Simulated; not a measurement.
# CuI: response to strain

CuI is deformed so: equal xy, yz and zx engineering shear strains of +2 %. What stress and forces result, by LAPW, PAW and all-electron datasets made for the crystal?

Program: an electronic-structure code. Level of theory: DFT PBE, scalar-relativistic. These are calculated values, not measurements.

**1. The starting structure**

It takes space group Cmcm (No. 63, orthorhombic). Conventional cell: a = 7.466 Å, b = 7.422 Å, c = 4.307 Å, α = 90.00°, β = 90.00°, γ = 90.00°. Around Cu (site symmetry m2m) lie 2 Cu at 2.46 Å and 3 I at 2.58 to 2.59 Å. I (site symmetry m2m) is surrounded by 3 Cu at 2.58 to 2.59 Å.

Structure file:

```
CELL_PARAMETERS angstrom
3.73317 -3.71109 0.00000
3.73317 3.71109 0.00000
0.00000 0.00000 4.30700
ATOMIC_POSITIONS crystal
Cu 0.42044 0.57956 0.75000
Cu 0.57956 0.42044 0.25000
I 0.77004 0.22996 0.75000
I 0.22996 0.77004 0.25000
```

Atoms are numbered in the order of the input: Cu1, Cu2, I3, I4.

**2. After the deformation**

Space group Cmcm before, P-1 after.

**3. Full-potential LAPW**

input.yaml reads:

```yaml
crystal:
  lattice:
    - [3.6960567263, -3.6737546941, 0.0002208122]
    - [3.7702784537, 3.7484180459, 0.0744425396]
    - [0.0430699767, 0.0430699767, 4.30699767]
  atoms:
    - { symbol: Cu, position: [0.42043883, 0.57956117, 0.75] }
    - { symbol: Cu, position: [0.57956117, 0.42043883, 0.25] }
    - { symbol: I, position: [0.77004268, 0.22995732, 0.75] }
    - { symbol: I, position: [0.22995732, 0.77004268, 0.25] }
kpoints:
  mp_grid: { grid: [5, 5, 6] }
  band_path:
    path:
      - [0.0, 0.0, 0.0]
      - [0.5, 0.0, 0.0]
      - [0.0, 0.0, 0.5]
      - [0.0, 0.0, 0.0]
      - [0.0, -0.5, 0.0]
      - [-0.5, -0.5, -0.5]
      - [0.0, 0.0, 0.0]
      - [0.0, -0.5, -0.5]
      - [-0.5, -0.5, 0.0]
    npoints: 5
scf:
  occupations: { method: fermi_dirac, width: 0.02 }
hamiltonian:
  xc: pbe
  pseudopotentials: { kind: all_electron, lapw: { basis_error: 0.0005 } }
output:
  forces: true
  stress: true
  eigenvalues: true
```

Run with:

```sh
$ dft run input.yaml --threads 1 --pin off --max-ram 4096MiB --backend cpu --events-out ev --progress --plain --runs-dir out
```

The log of the run, cut to the lines that bear on the results:

```text
LAPW: plane waves up to 9.652 Å⁻¹, error target 5.0e-4 eV per atom; small_component_spin mean_spin; Cu in spheres of 1.218 Å, 19 of its electrons in bands, Dirac shells []; I in spheres of 1.250 Å, 25 of its electrons in bands, Dirac shells []
[...]
Pseudopotentials: kind: all_electron
Pseudopotential: Cu, LAPW, valence charge 19, Koelling and Harmon's equation, gaussian nucleus
Pseudopotential: I, LAPW, valence charge 25, Koelling and Harmon's equation, gaussian nucleus
Functional definition: PBE
[...]
Crystal: 4 atoms, lattice volume = 119.304 Å³
Basis set: ecut = 354.9247816493701 eV, 1827 PW (Γ), exchange–correlation at level 2
Bands: 53, of which v1, the nominal top of the filled ones, is band 44 counted from 1 (43 counted from 0)
Symmetry: 2 space group operations
Space group: P-1 (ITA 2), of the structure as read, at distance tolerance 4.9e-5 Å
k-points: 76 of 150
[...]
SCF iter   1: F=—  HF=-477353.412168 eV  |F-HF|=—  |Δ(HF+E_count)|=         —  Δρ=2.05e-2  dr2=5.98e-1  ethr=6.77e-4  ⟨swp⟩=2.1  Hψ=26984  notcnv=0
[...]
the basis was enlarged: its passes take 728.8 KiB over the memory plan, 1 of 1 planned eigensolver slots
[...]
SCF iter  11: F=-477352.723860 eV  HF=-477352.723860 eV  |F-HF|=1.80e-8  |Δ(HF+E_count)|=   6.98e-9  Δρ=1.53e-6  dr2=4.86e-9  ethr=1.83e-11  ⟨swp⟩=3.0  Hψ=12292  notcnv=0
[...]
NSCF: frozen V_eff on 41 k-points
SCF converged after 11 iterations
Free energy (F): -477352.723860 eV
[...]
E sigma→0 (E₀):  -477352.723860 eV
Fermi energy:    8.907381 eV
[...]
--- Forces (eV/Å), atoms counted from 1 ---
  atom   1  Cu    -0.00776640     0.10524018     0.04046365
  atom   2  Cu     0.00776640    -0.10524018    -0.04046365
  atom   3  I      0.00242201    -0.14213203     0.12230784
  atom   4  I     -0.00242201     0.14213203    -0.12230784
[...]
--- Stress (GPa, compression-positive) ---
        0.904883       0.023946      -0.118390
        0.023946       1.604708      -0.691363
       -0.118390      -0.691363       1.623062
  P = ⅓ Tr σ = 1.3776 GPa (13.776 kbar)
--- Band table (eV; the first three rows and the last of 76) ---
[...]
```

It took 2.6 min on 1 thread of Intel Xeon Platinum 8488C (Sapphire Rapids), shared host; peak memory 1.2 GiB.

This run gives: pressure 1.38 GPa; gap 1.02 eV, direct at Γ; largest force 0.188 eV/Å.

**4. PAW with frozen cores**

input.yaml reads:

```yaml
crystal:
  lattice:
    - [3.6960567263, -3.6737546941, 0.0002208122]
    - [3.7702784537, 3.7484180459, 0.0744425396]
    - [0.0430699767, 0.0430699767, 4.30699767]
  atoms:
    - { symbol: Cu, position: [0.42043883, 0.57956117, 0.75] }
    - { symbol: Cu, position: [0.57956117, 0.42043883, 0.25] }
    - { symbol: I, position: [0.77004268, 0.22995732, 0.75] }
    - { symbol: I, position: [0.22995732, 0.77004268, 0.25] }
kpoints:
  mp_grid: { grid: [5, 5, 6] }
scf:
  occupations: { method: fermi_dirac, width: 0.02 }
hamiltonian:
  xc: pbe
  pseudopotentials: { kind: paw }
output:
  forces: true
  stress: true
  eigenvalues: true
  efg: { contact_densities: true }
  write_density: true
  write_potential: true
  elf: true
  volumetric_format: npy
```

Run with:

```sh
$ dft run input.yaml --threads 1 --pin off --max-ram 4096MiB --backend cpu --events-out ev --progress --plain --runs-dir out
```

The log of the run:

```text
I: output.efg is read without spin–orbit coupling, which moves field gradients at and beside such atoms by some per cent and up to a factor of two; PAW files take it under magnetization.noncollinear and magnetization.spin_orbit
Engine: dft
Pseudopotentials: kind: paw
Pseudopotential: Cu, paw, valence charge 19, recommended cutoff 420 eV (normal)
Pseudopotential: I, paw, valence charge 17, recommended cutoff 420 eV (normal)
[... 1 set-up line as earlier in the session ...]
  parameter kappa = 0.804
  parameter beta = 0.06672455060314922
  exchange = pbe_x(kappa = kappa, mu = beta*pi^2/3)
  correlation = pbe_c(beta = beta)
Crystal: 4 atoms, lattice volume = 119.304 Å³
Basis set: ecut = 420 eV, 2337 PW (Γ), exchange–correlation on 72×72×60 points (8 copies of the dense FFT grid, shifted against one another)
Bands: 44, of which v1, the nominal top of the filled ones, is band 36 counted from 1 (35 counted from 0)
[... 2 set-up lines as earlier in the session ...]
k-points: 76 of 150
Non-local potential: Cu, projectors of the file, l = 0: 3, l = 1: 2, l = 2: 3, l = 3: 1
Non-local potential: I, projectors of the file, l = 0: 2, l = 1: 2, l = 2: 2, l = 3: 2
PAW form: soft (Blöchl's): semilocal exchange-correlation on the pseudo side does not see the compensation charge
PAW one-centre angular grid: Cu, 590 points (default); XC on 64 Gauss nodes
PAW one-centre angular grid: I, 590 points (default); XC on 64 Gauss nodes
Initial density: superposition of atomic densities (neutral atoms: chi_scale 0, normalization atom), corrected by the library's trained network
Initial wavefunctions: pseudopotential atomic-orbital guess
Functional: x = pbe(κ = 0.804, μ = 0.2195149727645171), c = pbe(β = 0.06672455060314922)
SCF iter   1: F=—  HF=-28276.533961 eV  |F-HF|=—  |Δ(HF+E_count)|=         —  Δρ=2.02e-3  dr2=3.32e-3  ethr=1.77e-3  ⟨swp⟩=8.1  Hψ=14982  notcnv=0  defer=4
preconditioner: auto → Resta (q_TF=auto, 2.508 Å⁻¹)  ε∞=6.1  [insulator: Δε(μ)=1.032 eV  Ē_g=9.037 eV  σ=0.020 eV  W_gap=1.00  n_scr=30 (ndim 8)  ℏωp=20.4 eV  f_vac=0.191  D(μ)=0.00/eV (n_scr^D=0)  ε∞_Penn≈6.1]
SCF iter   2: F=—  HF=-28276.535241 eV  |F-HF|=—  |Δ(HF+E_count)|=   1.28e-3  Δρ=1.64e-3  dr2=1.99e-3  ethr=4.61e-6  ⟨swp⟩=2.1  Hψ=6452  notcnv=0  defer=232
SCF iter   3: F=—  HF=-28276.535171 eV  |F-HF|=—  |Δ(HF+E_count)|=   6.96e-5  Δρ=9.16e-4  dr2=9.36e-4  ethr=2.77e-6  ⟨swp⟩=2.0  Hψ=4625  notcnv=0  defer=232
SCF iter   4: F=—  HF=-28276.535195 eV  |F-HF|=—  |Δ(HF+E_count)|=   2.37e-5  Δρ=2.89e-4  dr2=1.27e-4  ethr=1.30e-6  ⟨swp⟩=2.0  Hψ=4416  notcnv=0  defer=232
SCF iter   5: F=—  HF=-28276.535251 eV  |F-HF|=—  |Δ(HF+E_count)|=   5.54e-5  Δρ=1.13e-4  dr2=2.75e-5  ethr=1.76e-7  ⟨swp⟩=2.0  Hψ=4293  notcnv=0  defer=232
SCF iter   6: F=—  HF=-28276.535275 eV  |F-HF|=—  |Δ(HF+E_count)|=   2.45e-5  Δρ=5.23e-5  dr2=3.13e-6  ethr=3.82e-8  ⟨swp⟩=2.0  Hψ=4479  notcnv=0  defer=232
SCF iter   7: F=—  HF=-28276.535277 eV  |F-HF|=—  |Δ(HF+E_count)|=   1.94e-6  Δρ=1.98e-5  dr2=3.16e-7  ethr=4.35e-9  ⟨swp⟩=2.0  Hψ=4522  notcnv=0  defer=232
SCF iter   8: F=-28276.535277 eV  HF=-28276.535277 eV  |F-HF|=9.79e-9  |Δ(HF+E_count)|=   1.16e-7  Δρ=5.46e-6  dr2=2.57e-8  ethr=1.39e-10  ⟨swp⟩=15.6  Hψ=25877  notcnv=0
SCF 1 converged in 8 iterations: F = -28276.535277 eV  dr2 = 2.57e-8
SCF converged after 8 iterations
Free energy (F): -28276.535277 eV
Harris-Foulkes:  -28276.535277 eV  (|F-HF|=9.79e-9)
Internal energy: -28276.535277 eV  (E = F + TS)
E sigma→0 (E₀):  -28276.535277 eV
Fermi energy:    7.845981 eV
--- Per-component energies (eV) ---
  E_band       = -1807.439052
  E_kinetic    = 978.890150
  E_local      = -16903.036313  (includes V_loc(G=0)·N_el)
  E_nonlocal   = 621.074979
  E_hartree    = 7876.471553
  E_xc         = -431.275764
  E_vxc        = -483.004925  (∫ρ·V_xc dr)
  E_paw        = -12978.704977  (= ΣΔE_a)
  E_vpaw       = -1774.327839  (= ΣTr[D̂ρ^β])
  E_aug_tail   = 0.000555  (compensation charges beyond the density's cutoff)
  E_ewald      = -7439.955461
  E_smearing   = -0.000000  (= −TS)
  E_closure    = -0.000000  (closes the sum)
  Σ components = -28276.535277   (vs F -28276.535277, Δ=0.00e0)
--- Forces (eV/Å), atoms counted from 1 ---
  atom   1  Cu    -0.00776948     0.10611417     0.04079933
  atom   2  Cu     0.00776948    -0.10611417    -0.04079933
  atom   3  I      0.00243825    -0.13962705     0.12235064
  atom   4  I     -0.00243825     0.13962705    -0.12235064
  max |Σ_I F_I| component: 0.00e0 eV/Å
--- Stress (GPa, compression-positive) ---
        0.906127       0.023855      -0.118574
        0.023855       1.590844      -0.691149
       -0.118574      -0.691149       1.616782
  P = ⅓ Tr σ = 1.3713 GPa (13.713 kbar)
--- PAW observables at the nuclei: V_zz in 10²¹ V/m², potentials from the cell's mean, atoms counted from 1 ---
  atom   1  Cu V_zz =    +4.463607   η = 0.5302   by run symmetry: allowed
            electrostatic potential = -3754.072656 V   contact ρ = 147549.288032 e/Å³
  atom   2  Cu V_zz =    +4.463607   η = 0.5302   by run symmetry: allowed
            electrostatic potential = -3754.072656 V   contact ρ = 147549.288032 e/Å³
  atom   3  I  V_zz =   -41.791177   η = 0.4875   by run symmetry: allowed
            electrostatic potential = -8886.997023 V   contact ρ = 1603928.280621 e/Å³
  atom   4  I  V_zz =   -41.791177   η = 0.4875   by run symmetry: allowed
            electrostatic potential = -8886.997023 V   contact ρ = 1603928.280621 e/Å³
--- Band table (eV; the first three rows and the last of 76) ---
  k-point 0: bands = ["-104.6625", "-104.6541", "-62.1565", "-62.1135", "-62.1005", "-62.0857", "-61.9725", "-61.9643", "-38.3439", "-38.3438", "-38.3422", "-38.3416", "-38.2543", "-38.2540", "-38.2182", "-38.2178", "-38.2032", "-38.2026", "-6.5312", "-5.7883", "1.7514", "3.0925", "3.3175", "3.3912", "3.4698", "4.6642", "4.7716", "5.0015", "5.1009", "5.1833", "5.4242", "5.4951", "5.5486", "5.8599", "6.4096", "7.3331", "8.3577", "9.0746", "9.7742", "11.9478", "12.4270", "13.6134", "15.5123", "15.8172"]
  k-point 1: bands = ["-104.6619", "-104.6546", "-62.1543", "-62.1165", "-62.0994", "-62.0860", "-61.9720", "-61.9649", "-38.3438", "-38.3437", "-38.3422", "-38.3417", "-38.2543", "-38.2541", "-38.2182", "-38.2179", "-38.2031", "-38.2026", "-6.4389", "-5.7847", "1.8640", "3.0499", "3.1027", "3.2054", "3.4611", "4.4869", "4.7667", "4.7825", "5.1153", "5.1431", "5.3031", "5.5137", "5.8206", "5.8499", "6.2768", "6.6728", "9.0474", "9.2930", "10.5830", "12.2881", "12.6006", "13.9382", "14.0298", "14.5664"]
  k-point 2: bands = ["-104.6604", "-104.6561", "-62.1484", "-62.1240", "-62.0967", "-62.0873", "-61.9705", "-61.9663", "-38.3438", "-38.3436", "-38.3422", "-38.3419", "-38.2542", "-38.2541", "-38.2181", "-38.2180", "-38.2028", "-38.2025", "-6.2078", "-5.8164", "1.9639", "2.3613", "2.9080", "3.2560", "3.6506", "4.3334", "4.5136", "4.8541", "5.0925", "5.2406", "5.3801", "5.4501", "5.7517", "5.7627", "5.9163", "5.9470", "9.9805", "10.0782", "11.1989", "12.7063", "13.1995", "13.5672", "13.6744", "13.8796"]
  k-point 75: bands = ["-104.6619", "-104.6546", "-62.1543", "-62.1165", "-62.0994", "-62.0860", "-61.9720", "-61.9649", "-38.3439", "-38.3436", "-38.3422", "-38.3417", "-38.2542", "-38.2541", "-38.2182", "-38.2179", "-38.2028", "-38.2028", "-6.1522", "-6.0410", "1.8192", "2.4978", "3.2403", "3.3532", "3.5944", "4.3650", "4.5057", "4.8916", "5.0519", "5.1027", "5.1663", "5.4786", "5.6581", "5.8760", "6.1115", "6.5359", "10.0713", "10.7981", "11.0906", "11.9096", "12.2957", "12.9015", "14.6854", "15.1588"]
```

Run time: 20 s. Hardware: 1 thread of Intel Xeon Platinum 8488C (Sapphire Rapids), shared host; peak memory 0.63 GiB.

In short: pressure 1.37 GPa; gap on the k mesh 1.02 eV; largest force 0.186 eV/Å; Vzz Cu1 4.46 (η = 0.53), I3 -41.8 (η = 0.49) (10²¹ V/m²).

Density in a lattice plane of the grid's cell (edges 5.21 and 5.32 Å, at 0.250 of the third edge), which holds Cu and I.

Values in e/Å³, 12 rows by 12 columns:
```
 0.17  0.51  1.12  1.44  0.80  0.33  0.11  0.02  0.01  0.01  0.02  0.05
 0.32  1.16  7.50 11.35  2.94  0.62  0.18  0.05  0.01  0.01  0.02  0.08
 0.37  1.53 11.53 16.63  4.88  0.70  0.22  0.08  0.03  0.02  0.03  0.10
 0.27  0.81  2.82  4.59  1.24  0.54  0.25  0.16  0.08  0.04  0.03  0.08
 0.13  0.33  0.59  0.67  0.52  0.40  0.52  0.78  0.38  0.12  0.05  0.05
 0.05  0.10  0.17  0.21  0.24  0.54  4.85 14.42  3.57  0.35  0.08  0.04
 0.01  0.02  0.05  0.08  0.16  0.85 15.03 55.41 10.05  0.61  0.10  0.03
 0.02  0.01  0.01  0.03  0.08  0.39  3.52  9.47  2.74  0.34  0.09  0.04
 0.02  0.01  0.01  0.02  0.04  0.12  0.33  0.56  0.32  0.15  0.07  0.03
 0.02  0.02  0.02  0.03  0.03  0.04  0.07  0.09  0.09  0.07  0.04  0.03
 0.03  0.05  0.08  0.09  0.07  0.05  0.04  0.03  0.03  0.03  0.02  0.02
 0.07  0.16  0.30  0.35  0.26  0.13  0.05  0.01  0.02  0.02  0.02  0.03
```
Columns run along the first of these edges and rows up along the second, over one cell in 12 and 12 even steps from the bottom left corner. Atoms in the plane (fractional): Cu at (0.58, 0.42), I at (0.23, 0.77).

ELF in the same plane.

Values, 12 rows by 12 columns:
```
0.71 0.71 0.65 0.64 0.70 0.78 0.58 0.13 0.01 0.01 0.03 0.29
0.77 0.65 0.36 0.24 0.50 0.67 0.65 0.25 0.03 0.01 0.09 0.57
0.80 0.63 0.24 0.27 0.37 0.58 0.56 0.22 0.07 0.02 0.09 0.63
0.82 0.70 0.50 0.38 0.50 0.56 0.37 0.16 0.12 0.06 0.05 0.44
0.67 0.78 0.67 0.59 0.56 0.37 0.16 0.17 0.17 0.13 0.05 0.13
0.19 0.55 0.62 0.54 0.34 0.16 0.27 0.47 0.26 0.17 0.09 0.05
0.03 0.11 0.21 0.20 0.15 0.18 0.48 0.89 0.40 0.18 0.13 0.05
0.02 0.01 0.03 0.07 0.13 0.17 0.26 0.39 0.23 0.16 0.14 0.07
0.02 0.01 0.01 0.02 0.07 0.13 0.16 0.17 0.16 0.16 0.12 0.05
0.01 0.02 0.07 0.07 0.04 0.05 0.09 0.12 0.14 0.12 0.07 0.03
0.04 0.26 0.53 0.59 0.40 0.12 0.04 0.05 0.06 0.05 0.03 0.02
0.34 0.70 0.78 0.80 0.82 0.67 0.20 0.03 0.02 0.01 0.01 0.04
```
Columns run along the first of these edges and rows up along the second, over one cell in 12 and 12 even steps from the bottom left corner. Atoms in the plane (fractional): Cu at (0.58, 0.42), I at (0.23, 0.77).

Both are smooth fields of the valence electrons: close to the nuclei they are not physical.

Maxima of ELF outside the ion cores: 0.82 beside I, off the lines to its neighbours, 1.3 Å from I.

(Continued in part 2 of 2.)
